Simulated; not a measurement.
# Ag: substituted relatives

What happens to the structure of Ag under Ag → Li; Ag → Na? Each swap replaces an element on all its sites; cell and atoms are relaxed again.

Computed with an electronic-structure code (DFT PBE, scalar-relativistic, plane waves, PAW, unless a step's input says otherwise).

2 further runs of the same task are left out: 2 set aside as unsound or not needed.

## (1) The starting structure

Symmetry: P6_3/mmc, No. 194, hexagonal system. The conventional cell has a = 2.935 Å, b = 2.935 Å, c = 4.798 Å, α = 90.00°, β = 90.00°, γ = 120.00°. Ag (site symmetry -6m2) is surrounded by 12 Ag at 2.93 to 2.94 Å.

Coordinates:

```cif
data_structure
_symmetry_space_group_name_H-M 'P 1'
_symmetry_Int_Tables_number 1
_cell_length_a 2.9346
_cell_length_b 2.9346
_cell_length_c 4.7979
_cell_angle_alpha 90.000
_cell_angle_beta 90.000
_cell_angle_gamma 120.000
_cell_volume 35.78
loop_
_atom_site_label
_atom_site_type_symbol
_atom_site_fract_x
_atom_site_fract_y
_atom_site_fract_z
_atom_site_occupancy
Ag1 Ag 0.33333 0.66667 0.25000 1
Ag2 Ag 0.66667 0.33333 0.75000 1
```

It goes back to an entry of the Materials Project, which need not be the stable form.

This cell was relaxed beforehand with the same method: volume 17.89 Å³/atom, gap on the mesh none (metal).

## (2) Ag → Li: the starting cell

Li starts from the relaxed positions of Ag, with all lengths scaled by 0.919, a guess from tabulated radii.

## (3) A first look at the start (Li)

input.yaml reads:

```yaml
crystal:
  lattice:
    - [2.697378773, 0.0, 0.0]
    - [-1.3486893865, 2.3359985411, 0.0]
    - [0.0, 0.0, 4.4100744834]
  atoms:
    - { symbol: Li, position: [0.3333333333, 0.6666666667, 0.25] }
    - { symbol: Li, position: [0.6666666667, 0.3333333333, 0.75] }
basis:
  ecutwfc: 420
kpoints:
  mp_grid: { grid: [9, 9, 4] }
hamiltonian:
  xc: pbe
scf:
  occupations: { method: gaussian, width: 0.1 }
output:
  forces: true
  stress: true
  eigenvalues: true
```

Started as:

```console
dft run input.yaml --threads 1 --pin off --max-ram 1331MiB --backend cpu --events-out ev --progress --plain --runs-dir out
```

Standard output, cut to the lines that bear on the results:

```text
Warning: RAYON_NUM_THREADS=1 ignored (pool sized by the plan → 1); use --threads N
[...]
Pseudopotentials: kind: paw
Pseudopotential: Li, paw, valence charge 3, recommended cutoff 420 eV (normal), Li.paw
Functional definition: PBE
[...]
Crystal: 2 atoms, lattice volume = 27.788 Å³
Basis set: ecut = 420 eV, 549 PW (Γ), exchange–correlation on 40×40×60 points (8 copies of the dense FFT grid, shifted against one another)
Bands: 7, of which v1, the nominal top of the filled ones, is band 3 counted from 1 (2 counted from 0)
Symmetry: 24 space group operations
Space group: P63/mmc (ITA 194), of the structure as read, at distance tolerance 3.0e-5 Å
k-points: 36 of 324
[...]
SCF iter   6: F=-409.083284 eV  HF=-409.083284 eV  |F-HF|=5.12e-13  |Δ(HF+E_count)|=  2.24e-10  Δρ=2.85e-8  dr2=1.05e-13  ethr=1.00e-12  ⟨swp⟩=1.3  Hψ=712  notcnv=0
[...]
SCF converged after 6 iterations
Free energy (F): -409.083284 eV
[...]
E sigma→0 (E₀):  -409.079852 eV
Entropy (-TS):   -0.006863 eV (-3.432 meV/atom)
Fermi energy:    2.534650 eV
[...]
--- Forces (eV/Å), atoms counted from 1 ---
  atom   1  Li    -0.00000000    -0.00000000     0.00000000
  atom   2  Li     0.00000000     0.00000000     0.00000000
[...]
--- Stress (GPa, compression-positive) ---
        9.283527      -0.000000       0.000000
        0.000000       9.283527       0.000000
        0.000000       0.000000      10.711495
  P = ⅓ Tr σ = 9.7595 GPa (97.595 kbar)
--- Band table (eV; the first three rows and the last of 36) ---
  k-point 0: bands = ["-43.5022", "-43.4278", "-1.5364", "2.2365", "6.8432", "18.6658", "18.6658"]
[...]
```

Wall time 1 s (1 thread of Arm Neoverse N1, shared host); peak memory 0.31 GiB.

From the probe: pressure 9.8 GPa, largest force 0.00 eV/Å, gap on this mesh none (metal). Stress or forces are large, so a loose relaxation on a coarse mesh comes first.

## (4) Coarse relaxation (Li)

input.yaml: that of step 3 with these lines changed.

```diff
@@ -20 +20,6 @@
   eigenvalues: true
+relax:
+  adjacent_minimum: "off"
+  f_tol: 0.05
+  max_steps: 60
+  cell: { stress_tol: 0.5 }
```

Started as:

```console
dft run input.yaml --threads 1 --pin off --max-ram 1331MiB --backend cpu --events-out ev --progress --plain --runs-dir out
```

Standard output:

```text
Warning: RAYON_NUM_THREADS=1 ignored (pool sized by the plan → 1); use --threads N
Engine: dft, aarch64-unknown-linux-gnu
[... 3 set-up lines as earlier in the session ...]
  parameter kappa = 0.804
  parameter beta = 0.06672455060314922
  exchange = pbe_x(kappa = kappa, mu = beta*pi^2/3)
  correlation = pbe_c(beta = beta)
Crystal: 2 atoms, lattice volume = 27.788 Å³
Basis set: ecut = 420 eV, 549 PW (Γ), exchange–correlation on 40×40×60 points (8 copies of the dense FFT grid, shifted against one another)
Bands: 7, of which v1, the nominal top of the filled ones, is band 3 counted from 1 (2 counted from 0)
[... 2 set-up lines as earlier in the session ...]
k-points: 36 of 324
Non-local potential: Li, projectors of the file, l = 0: 3, l = 1: 2, l = 2: 1
PAW form: soft (Blöchl's): semilocal exchange-correlation on the pseudo side does not see the compensation charge
PAW one-centre angular grid: Li, 110 points (default); XC on 64 Gauss nodes
Initial density: superposition of atomic densities (neutral atoms: chi_scale 0, normalization atom), corrected by the library's trained network
Initial wavefunctions: pseudopotential atomic-orbital guess
Functional: x = pbe(κ = 0.804, μ = 0.2195149727645171), c = pbe(β = 0.06672455060314922)
SCF iter   1: F=—  HF=-409.083266 eV  |F-HF|=—  |Δ(HF+E_count)|=         —  Δρ=3.95e-4  dr2=3.00e-5  ethr=1.77e-3  ⟨swp⟩=4.3  Hψ=1759  notcnv=0
preconditioner: auto → none  [metal: Δε(μ)=0.081 eV  Ē_g=8.042 eV  σ=0.100 eV  W_gap=0.41  n_scr=2 (ndim 8)  ℏωp=10.0 eV  f_vac=0.000  D(μ)=1.37/eV (n_scr^D=10)  sad-step TF]
SCF iter   2: F=—  HF=-409.083273 eV  |F-HF|=—  |Δ(HF+E_count)|=   7.17e-6  Δρ=2.42e-4  dr2=1.33e-5  ethr=5.01e-7  ⟨swp⟩=1.8  Hψ=577  notcnv=0
SCF iter   3: F=—  HF=-409.083284 eV  |F-HF|=—  |Δ(HF+E_count)|=   1.10e-5  Δρ=2.42e-5  dr2=1.65e-7  ethr=2.21e-7  ⟨swp⟩=1.0  Hψ=247  notcnv=0
iter 4 did not close the SCF: its close was put off for the readings that it lacked (scf_convergence_deferred on its scf_iter line)
SCF iter   4: F=-409.083284 eV  HF=-409.083284 eV  |F-HF|=2.22e-9  |Δ(HF+E_count)|=   7.37e-8  Δρ=2.36e-6  dr2=6.92e-10  ethr=2.75e-9  ⟨swp⟩=1.9  Hψ=319  notcnv=0
iter 5 did not close the SCF: its close was put off for the readings that it lacked (scf_convergence_deferred on its scf_iter line)
SCF iter   5: F=-409.083284 eV  HF=-409.083284 eV  |F-HF|=2.21e-10  |Δ(HF+E_count)|=   2.23e-9  Δρ=4.89e-7  dr2=1.69e-11  ethr=1.15e-11  ⟨swp⟩=2.0  Hψ=360  notcnv=0
SCF iter   6: F=-409.083284 eV  HF=-409.083284 eV  |F-HF|=5.12e-13  |Δ(HF+E_count)|=  2.24e-10  Δρ=2.85e-8  dr2=1.05e-13  ethr=1.00e-12  ⟨swp⟩=1.3  Hψ=712  notcnv=0
SCF 1 converged in 6 iterations: F = -409.083284 eV  dr2 = 1.05e-13
relax step   1: F+E_penalty+E_count = -409.08328380 eV  Δ(F+E_penalty+E_count) = +0.000e0 eV  max|allowed force component| = 2.197e-17 eV/Å  Δτ_max = 0.0000 Å  P = +9.760 GPa  Ω = 27.788 Å³  (6 SCF iters, dr2 threshold 1.00e-7 eV, accepted)
Crystal: 2 atoms, lattice volume = 31.619 Å³
Basis set: ecut = 420 eV, 615 PW (Γ), exchange–correlation on 40×40×60 points (8 copies of the dense FFT grid, shifted against one another)
Initial density: handed on by an earlier stage of this run
Initial wavefunctions: those handed on with the density
iter 1 solved again at ethr=1.45e-5 eV; its pass at ethr=3.10e-3 eV (dr2=8.70e-4 eV) is discarded
SCF iter   1: F=—  HF=-409.258974 eV  |F-HF|=—  |Δ(HF+E_count)|=         —  Δρ=1.56e-3  dr2=8.75e-4  ethr=1.45e-5  ⟨swp⟩=1.7  Hψ=2492  notcnv=0
preconditioner: auto → none  [metal: Δε(μ)=0.015 eV  Ē_g=7.456 eV  σ=0.100 eV  W_gap=0.08  n_scr=2 (ndim 8)  ℏωp=9.3 eV  f_vac=0.000  D(μ)=1.39/eV (n_scr^D=10)]
SCF iter   2: F=—  HF=-409.258276 eV  |F-HF|=—  |Δ(HF+E_count)|=   6.98e-4  Δρ=7.93e-4  dr2=2.19e-4  ethr=1.45e-5  ⟨swp⟩=1.0  Hψ=252  notcnv=0
SCF iter   3: F=—  HF=-409.258065 eV  |F-HF|=—  |Δ(HF+E_count)|=   2.10e-4  Δρ=3.89e-5  dr2=1.46e-7  ethr=3.65e-6  ⟨swp⟩=2.1  Hψ=361  notcnv=0
SCF iter   4: F=—  HF=-409.258047 eV  |F-HF|=—  |Δ(HF+E_count)|=   1.81e-5  Δρ=1.89e-6  dr2=4.96e-10  ethr=2.43e-9  ⟨swp⟩=5.1  Hψ=1453  notcnv=0
SCF iter   5: F=-409.258047 eV  HF=-409.258047 eV  |F-HF|=1.77e-11  |Δ(HF+E_count)|=  4.76e-10  Δρ=4.65e-7  dr2=2.48e-11  ethr=8.27e-12  ⟨swp⟩=1.0  Hψ=725  notcnv=0
SCF 2 converged in 5 iterations: F = -409.258047 eV  dr2 = 2.48e-11
relax step   2: F+E_penalty+E_count = -409.25804716 eV  Δ(F+E_penalty+E_count) = -1.748e-1 eV  max|allowed force component| = 1.156e-18 eV/Å  Δτ_max = 0.0000 Å  P = +5.164 GPa  Ω = 31.619 Å³  energy of the carried Pulay correction = -7.319e-5 eV  (5 SCF iters, dr2 threshold 2.00e-7 eV, accepted)
Crystal: 2 atoms, lattice volume = 35.909 Å³
Basis set: ecut = 420 eV, 701 PW (Γ), exchange–correlation on 40×40×60 points (8 copies of the dense FFT grid, shifted against one another)
iter 1 solved again at ethr=1.00e-5 eV; its pass at ethr=3.10e-3 eV (dr2=6.00e-4 eV) is discarded
SCF iter   1: F=—  HF=-409.351705 eV  |F-HF|=—  |Δ(HF+E_count)|=         —  Δρ=1.18e-3  dr2=6.09e-4  ethr=1.00e-5  ⟨swp⟩=2.0  Hψ=2607  notcnv=0
preconditioner: auto → none  [metal: Δε(μ)=0.036 eV  Ē_g=6.899 eV  σ=0.100 eV  W_gap=0.20  n_scr=2 (ndim 8)  ℏωp=8.8 eV  f_vac=0.000  D(μ)=1.32/eV (n_scr^D=8)]
SCF iter   2: F=—  HF=-409.351091 eV  |F-HF|=—  |Δ(HF+E_count)|=   6.14e-4  Δρ=5.94e-4  dr2=1.52e-4  ethr=1.00e-5  ⟨swp⟩=1.0  Hψ=252  notcnv=0
SCF iter   3: F=—  HF=-409.350892 eV  |F-HF|=—  |Δ(HF+E_count)|=   1.99e-4  Δρ=4.30e-5  dr2=2.05e-7  ethr=2.54e-6  ⟨swp⟩=2.3  Hψ=354  notcnv=0
SCF iter   4: F=-409.350892 eV  HF=-409.350892 eV  |F-HF|=2.09e-8  |Δ(HF+E_count)|=   7.15e-8  Δρ=6.18e-6  dr2=3.53e-9  ethr=3.33e-9  ⟨swp⟩=5.2  Hψ=1411  notcnv=0
SCF 3 converged in 4 iterations: F = -409.350892 eV  dr2 = 3.53e-9
relax step   3: F+E_penalty+E_count = -409.35089174 eV  Δ(F+E_penalty+E_count) = -9.284e-2 eV  max|allowed force component| = 2.082e-17 eV/Å  Δτ_max = 0.0000 Å  P = +2.013 GPa  Ω = 35.909 Å³  energy of the carried Pulay correction = -1.448e-4 eV  (4 SCF iters, dr2 threshold 2.00e-7 eV, accepted)
Crystal: 2 atoms, lattice volume = 39.307 Å³
Basis set: ecut = 420 eV, 761 PW (Γ), exchange–correlation on 40×40×60 points (8 copies of the dense FFT grid, shifted against one another)
iter 1 solved again at ethr=3.38e-6 eV; its pass at ethr=3.10e-3 eV (dr2=2.03e-4 eV) is discarded
SCF iter   1: F=—  HF=-409.375599 eV  |F-HF|=—  |Δ(HF+E_count)|=         —  Δρ=6.46e-4  dr2=2.09e-4  ethr=3.38e-6  ⟨swp⟩=2.4  Hψ=2663  notcnv=0
preconditioner: auto → none  [metal: Δε(μ)=0.065 eV  Ē_g=6.527 eV  σ=0.100 eV  W_gap=0.34  n_scr=2 (ndim 8)  ℏωp=8.4 eV  f_vac=0.000  D(μ)=1.25/eV (n_scr^D=2)]
SCF iter   2: F=—  HF=-409.375314 eV  |F-HF|=—  |Δ(HF+E_count)|=   2.85e-4  Δρ=3.24e-4  dr2=5.21e-5  ethr=3.38e-6  ⟨swp⟩=1.0  Hψ=252  notcnv=0
SCF iter   3: F=—  HF=-409.375227 eV  |F-HF|=—  |Δ(HF+E_count)|=   8.72e-5  Δρ=2.43e-5  dr2=7.63e-8  ethr=3.33e-9  ⟨swp⟩=4.4  Hψ=1680  notcnv=0
SCF iter   4: F=-409.375227 eV  HF=-409.375227 eV  |F-HF|=2.29e-9  |Δ(HF+E_count)|=   1.74e-8  Δρ=1.71e-6  dr2=2.59e-10  ethr=1.27e-9  ⟨swp⟩=3.0  Hψ=907  notcnv=0
SCF 4 converged in 4 iterations: F = -409.375227 eV  dr2 = 2.59e-10
relax step   4: F+E_penalty+E_count = -409.37522689 eV  Δ(F+E_penalty+E_count) = -2.434e-2 eV  max|allowed force component| = 1.908e-17 eV/Å  Δτ_max = 0.0000 Å  P = +0.377 GPa  Ω = 39.307 Å³  energy of the carried Pulay correction = -1.951e-4 eV  (4 SCF iters, dr2 threshold 2.00e-7 eV, accepted)
Basis set: ecut = 420 eV, 761 PW (Γ), exchange–correlation on 48×48×72 points (8 copies of the dense FFT grid, shifted against one another)
Initial wavefunctions: pseudopotential atomic-orbital guess (no wavefunctions were taken with the density)
iter 1 solved again at ethr=1.63e-7 eV; its pass at ethr=3.10e-3 eV (dr2=9.80e-6 eV) is discarded
SCF iter   1: F=—  HF=-409.373758 eV  |F-HF|=—  |Δ(HF+E_count)|=         —  Δρ=9.87e-4  dr2=9.85e-6  ethr=1.63e-7  ⟨swp⟩=2.6  Hψ=2404  notcnv=0
preconditioner: auto → none  [metal: Δε(μ)=0.066 eV  Ē_g=6.525 eV  σ=0.100 eV  W_gap=0.34  n_scr=2 (ndim 8)  ℏωp=8.4 eV  f_vac=0.000  D(μ)=1.24/eV (n_scr^D=2)]
SCF iter   2: F=—  HF=-409.375640 eV  |F-HF|=—  |Δ(HF+E_count)|=   1.88e-3  Δρ=4.93e-4  dr2=2.42e-6  ethr=1.63e-7  ⟨swp⟩=2.0  Hψ=366  notcnv=0
SCF iter   3: F=—  HF=-409.376180 eV  |F-HF|=—  |Δ(HF+E_count)|=   5.40e-4  Δρ=4.38e-5  dr2=5.43e-8  ethr=4.03e-8  ⟨swp⟩=2.0  Hψ=367  notcnv=0
SCF iter   4: F=—  HF=-409.376187 eV  |F-HF|=—  |Δ(HF+E_count)|=   6.23e-6  Δρ=9.89e-7  dr2=1.57e-10  ethr=3.33e-11  ⟨swp⟩=2.1  Hψ=847  notcnv=0
SCF iter   5: F=-409.376187 eV  HF=-409.376187 eV  |F-HF|=3.24e-12  |Δ(HF+E_count)|=  1.87e-10  Δρ=5.94e-8  dr2=7.08e-13  ethr=2.62e-12  ⟨swp⟩=1.0  Hψ=723  notcnv=0
SCF 5 converged in 5 iterations: F = -409.376187 eV  dr2 = 7.08e-13
relax step   5: F+E_penalty+E_count = -409.37618650 eV  Δ(F+E_penalty+E_count) = -9.596e-4 eV  max|allowed force component| = 1.561e-17 eV/Å  Δτ_max = 0.0000 Å  P = +0.431 GPa  Ω = 39.307 Å³  stress off target by 4.64e-1 GPa  SCF on the basis re-selected at this cell (its energy is not comparable with the rows above)  (5 SCF iters)
basis re-selected at this cell: Δ(F+E_penalty+E_count) = -9.596e-4 eV, ΔP = +0.054 GPa vs the last step (what re-selecting the basis moved, of the pressure what is left beyond the Pulay correction that the steps carried, after the strain that the cell walked since its last selection, with what the two solves' SCF thresholds leave and, on support functions, any second-order correction that the steps lacked; it is no measure of the basis error at this ecutwfc). The dense FFT grid was sized anew with the basis: this SCF ran on 24×24×36 points, the steps before it on 20×20×30, so part of this shift can come from that change (see relax.cell in the input reference). This SCF's stress stands 4.64e-1 GPa from its target on what of the cell is left free (relax.cell.stress_tol is 5.00e-1 GPa) and its largest allowed force component is 1.56e-17 eV/Å (relax.f_tol is 5.00e-2 eV/Å): within both
SCF converged after 5 iterations
Free energy (F): -409.376187 eV
Harris-Foulkes:  -409.376187 eV  (|F-HF|=3.24e-12)
Internal energy: -409.369960 eV  (E = F + TS)
E sigma→0 (E₀):  -409.373073 eV
Entropy (-TS):   -0.006226 eV (-3.113 meV/atom)
Fermi energy:    1.194641 eV
--- Per-component energies (eV) ---
  E_band       = -181.836177
  E_kinetic    = 42.625988
  E_local      = -262.469980  (includes V_loc(G=0)·N_el)
  E_nonlocal   = -66.459708
  E_hartree    = 77.893384
  E_xc         = -20.234025
  E_vxc        = -26.050122  (∫ρ·V_xc dr)
  E_paw        = -42.031163  (= ΣΔE_a)
  E_vpaw       = -25.269154  (= ΣTr[D̂ρ^β])
  E_aug_tail   = 0.000022  (compensation charges beyond the density's cutoff)
  E_ewald      = -138.694479
  E_smearing   = -0.006226  (= −TS)
  E_closure    = -0.000000  (closes the sum)
  Σ components = -409.376187   (vs F -409.376187, Δ=0.00e0)
--- Forces (eV/Å), atoms counted from 1 ---
  atom   1  Li    -0.00000000    -0.00000000     0.00000000
  atom   2  Li     0.00000000     0.00000000     0.00000000
  max |Σ_I F_I| component: 1.16e-18 eV/Å
--- Stress (GPa, compression-positive) ---
        0.414760       0.000000      -0.000000
       -0.000000       0.414760      -0.000000
       -0.000000      -0.000000       0.463748
  P = ⅓ Tr σ = 0.4311 GPa (4.311 kbar)
--- Band table (eV; the first three rows and the last of 36) ---
  k-point 0: bands = ["-45.3380", "-45.3186", "-2.4908", "1.0158", "4.0161", "14.0250", "14.0250"]
  k-point 1: bands = ["-45.3351", "-45.3215", "-2.2134", "-0.0640", "5.7639", "12.8939", "14.2883"]
  k-point 2: bands = ["-45.3283", "-45.3283", "-1.3845", "-1.3845", "9.0442", "9.0442", "14.9300"]
  k-point 35: bands = ["-45.3123", "-45.3123", "3.3622", "3.3622", "3.9436", "3.9436", "7.5675"]
--- Relaxed structure (4 steps of the walk, 4 accepted, 1 SCFs on fresh bases) ---
  F+E_penalty+E_count = -409.37618650 eV   max|allowed force component| = 1.561e-17 eV/Å   (the final SCF, on the basis selected at the relaxed cell)
  cell:  # Å, volume = 39.3072 Å³
    - [3.0145424409561543, 0.0, 0.0]
    - [-1.5072712204780772, 2.6106703346543805, 0.0]
    - [0.0, 0.0, 4.994577364176151]
  atoms:
    - { symbol: Li, position: [0.33333333333333337, 0.6666666666666667, 0.25] }
    - { symbol: Li, position: [0.6666666666666667, 0.33333333333333337, 0.7500000000000002] }
```

It took 5.8 s on 1 thread of Arm Neoverse N1, shared host; peak memory 0.34 GiB.

Step by step:

```
step  energy from step 1 (eV/cell)  largest force component (eV/Å)  pressure (GPa)  volume (Å³)
   1                        0.0000                          0.0000            9.76        27.79
   2                       -0.1748                          0.0000            5.16        31.62
   3                       -0.2676                          0.0000            2.01        35.91
   4                       -0.2919                          0.0000            0.38        39.31
   5                       -0.2929                          0.0000            0.43        39.31
```

Step 1 is the start. Step 5 repeats the geometry before it on a plane-wave basis chosen anew for that cell, so its energy need not be comparable with the rows above.

|  | before | after | change |
| --- | --- | --- | --- |
| a (Å) | 2.697 | 3.015 | +11.8 % |
| b (Å) | 2.697 | 3.015 | +11.8 % |
| c (Å) | 4.410 | 4.995 | +13.3 % |
| volume (Å³/atom) | 13.89 | 19.65 | +41.5 % |
| shortest distance (Å) | 2.697 | 3.015 | +11.8 % |
| space group (0.01 Å) | P6_3/mmc | P6_3/mmc | same |

The run keeps the 24 symmetry operations of the start, so it could not have lowered the symmetry.

## (5) Relaxing cell and atoms (Li)

input.yaml reads:

```yaml
crystal:
  lattice:
    - [3.014542441, 0.0, 0.0]
    - [-1.5072712205, 2.6106703347, 0.0]
    - [0.0, 0.0, 4.9945773642]
  atoms:
    - { symbol: Li, position: [0.3333333333, 0.6666666667, 0.25] }
    - { symbol: Li, position: [0.6666666667, 0.3333333333, 0.75] }
basis:
  ecutwfc: 420
kpoints:
  mp_grid: { grid: [18, 18, 8] }
hamiltonian:
  xc: pbe
scf:
  occupations: { method: gaussian, width: 0.1 }
output:
  forces: true
  stress: true
  eigenvalues: true
relax:
  adjacent_minimum: "off"
  f_tol: 0.01
  max_steps: 60
  cell: { stress_tol: 0.1 }
```

Started as:

```console
dft run input.yaml --threads 1 --pin off --max-ram 1331MiB --backend cpu --events-out ev --progress --plain --runs-dir out
```

Standard output, cut to the lines that bear on the results:

```text
Warning: RAYON_NUM_THREADS=1 ignored (pool sized by the plan → 1); use --threads N
[...]
[... 3 set-up lines as earlier in the session ...]
[...]
Crystal: 2 atoms, lattice volume = 39.307 Å³
Basis set: ecut = 420 eV, 761 PW (Γ), exchange–correlation on 48×48×72 points (8 copies of the dense FFT grid, shifted against one another)
[...]
  F+E_penalty+E_count = -409.37875206 eV   max|allowed force component| = 2.776e-17 eV/Å   (the final SCF, on the basis selected at the relaxed cell)
  cell:  # Å, volume = 40.4252 Å³
    - [3.0477726339580262, 2.7320657301070556e-33, 0.0]
    - [-1.5238863169790131, 2.639448525966662, 0.0]
    - [0.0, 0.0, 5.025235779007244]
  atoms:
    - { symbol: Li, position: [0.3333333333333333, 0.6666666666666666, 0.25000000000000006] }
    - { symbol: Li, position: [0.6666666666666666, 0.3333333333333333, 0.7500000000000001] }
```

Wall time 22 s (1 thread of Arm Neoverse N1, shared host); peak memory 0.41 GiB.

The steps of the relaxation:

```csv
step,E - E(step 1) (eV/cell),largest force component (eV/Å),pressure (GPa),volume (Å³)
1,0.0000,0.0000,0.41,39.31
2,-0.0012,0.0000,0.18,39.93
3,-0.0015,0.0000,0.00,40.43
4,-0.0015,0.0000,0.00,40.43
```

Step 1 is the start. Step 4 repeats the geometry before it on a plane-wave basis chosen anew for that cell, so its energy need not be comparable with the rows above.

|  | before | after | change |
| --- | --- | --- | --- |
| a (Å) | 3.015 | 3.048 | +1.1 % |
| b (Å) | 3.015 | 3.048 | +1.1 % |
| c (Å) | 4.995 | 5.025 | +0.6 % |
| volume (Å³/atom) | 19.65 | 20.21 | +2.8 % |
| shortest distance (Å) | 3.015 | 3.048 | +1.1 % |
| space group (0.01 Å) | P6_3/mmc | P6_3/mmc | same |

Forces and stress were held to the start's 24 operations: a distortion of lower symmetry was not tested.

## (6) Changing settings: eigensolver.kind davidson

input.yaml: that of step 5 with these lines changed.

```diff
@@ -16,6 +16,7 @@
   occupations: { method: gaussian, width: 0.1 }
+  eigensolver: { kind: davidson }
 output:
   forces: true
+  eigenvalues: true
   stress: true
-  eigenvalues: true
 relax:
```

Started as:

```console
dft run input.yaml --threads 1 --pin off --max-ram 1331MiB --backend cpu --events-out ev --progress --plain --runs-dir out
```

Standard output, cut to the lines that bear on the results:

```text
Warning: RAYON_NUM_THREADS=1 ignored (pool sized by the plan → 1); use --threads N
[...]
[... 3 set-up lines as earlier in the session ...]
[...]
Crystal: 2 atoms, lattice volume = 39.307 Å³
Basis set: ecut = 420 eV, 761 PW (Γ), exchange–correlation on 48×48×72 points (8 copies of the dense FFT grid, shifted against one another)
[...]
--- Relaxed structure (3 steps of the walk, 3 accepted, 1 SCFs on fresh bases) ---
  F+E_penalty+E_count = -409.37875206 eV   max|allowed force component| = 1.099e-17 eV/Å   (the final SCF, on the basis selected at the relaxed cell)
  cell:  # Å, volume = 40.4252 Å³
    - [3.0477714586590947, 0.0, 0.0]
    - [-1.5238857293295474, 2.6394475081279305, 0.0]
    - [0.0, 0.0, 5.025234227826949]
  atoms:
    - { symbol: Li, position: [0.3333333333333333, 0.6666666666666666, 0.25] }
    - { symbol: Li, position: [0.6666666666666666, 0.3333333333333333, 0.7499999999999999] }
```

Run time: 22 s. Hardware: 1 thread of Arm Neoverse N1, shared host; peak memory 0.38 GiB.

```
    run     ending  energy change  pressure (GPa)  gap (eV)  force (eV/Å)  cycles  time
 step 5  converged              0             0.0      0.00          0.00       -  22 s
variant  converged   0.0 meV/atom             0.0      0.00          0.00       -  22 s
```

Energy and cycle count are those of the reference, so the change (solver) left the result and the number of cycles as they were.

## (7) Ag → Na: the starting cell

The start of Na: fractional positions of relaxed Ag, cell scaled by 1.098, a guess from tabulated radii.

[end of part 1 of 3]
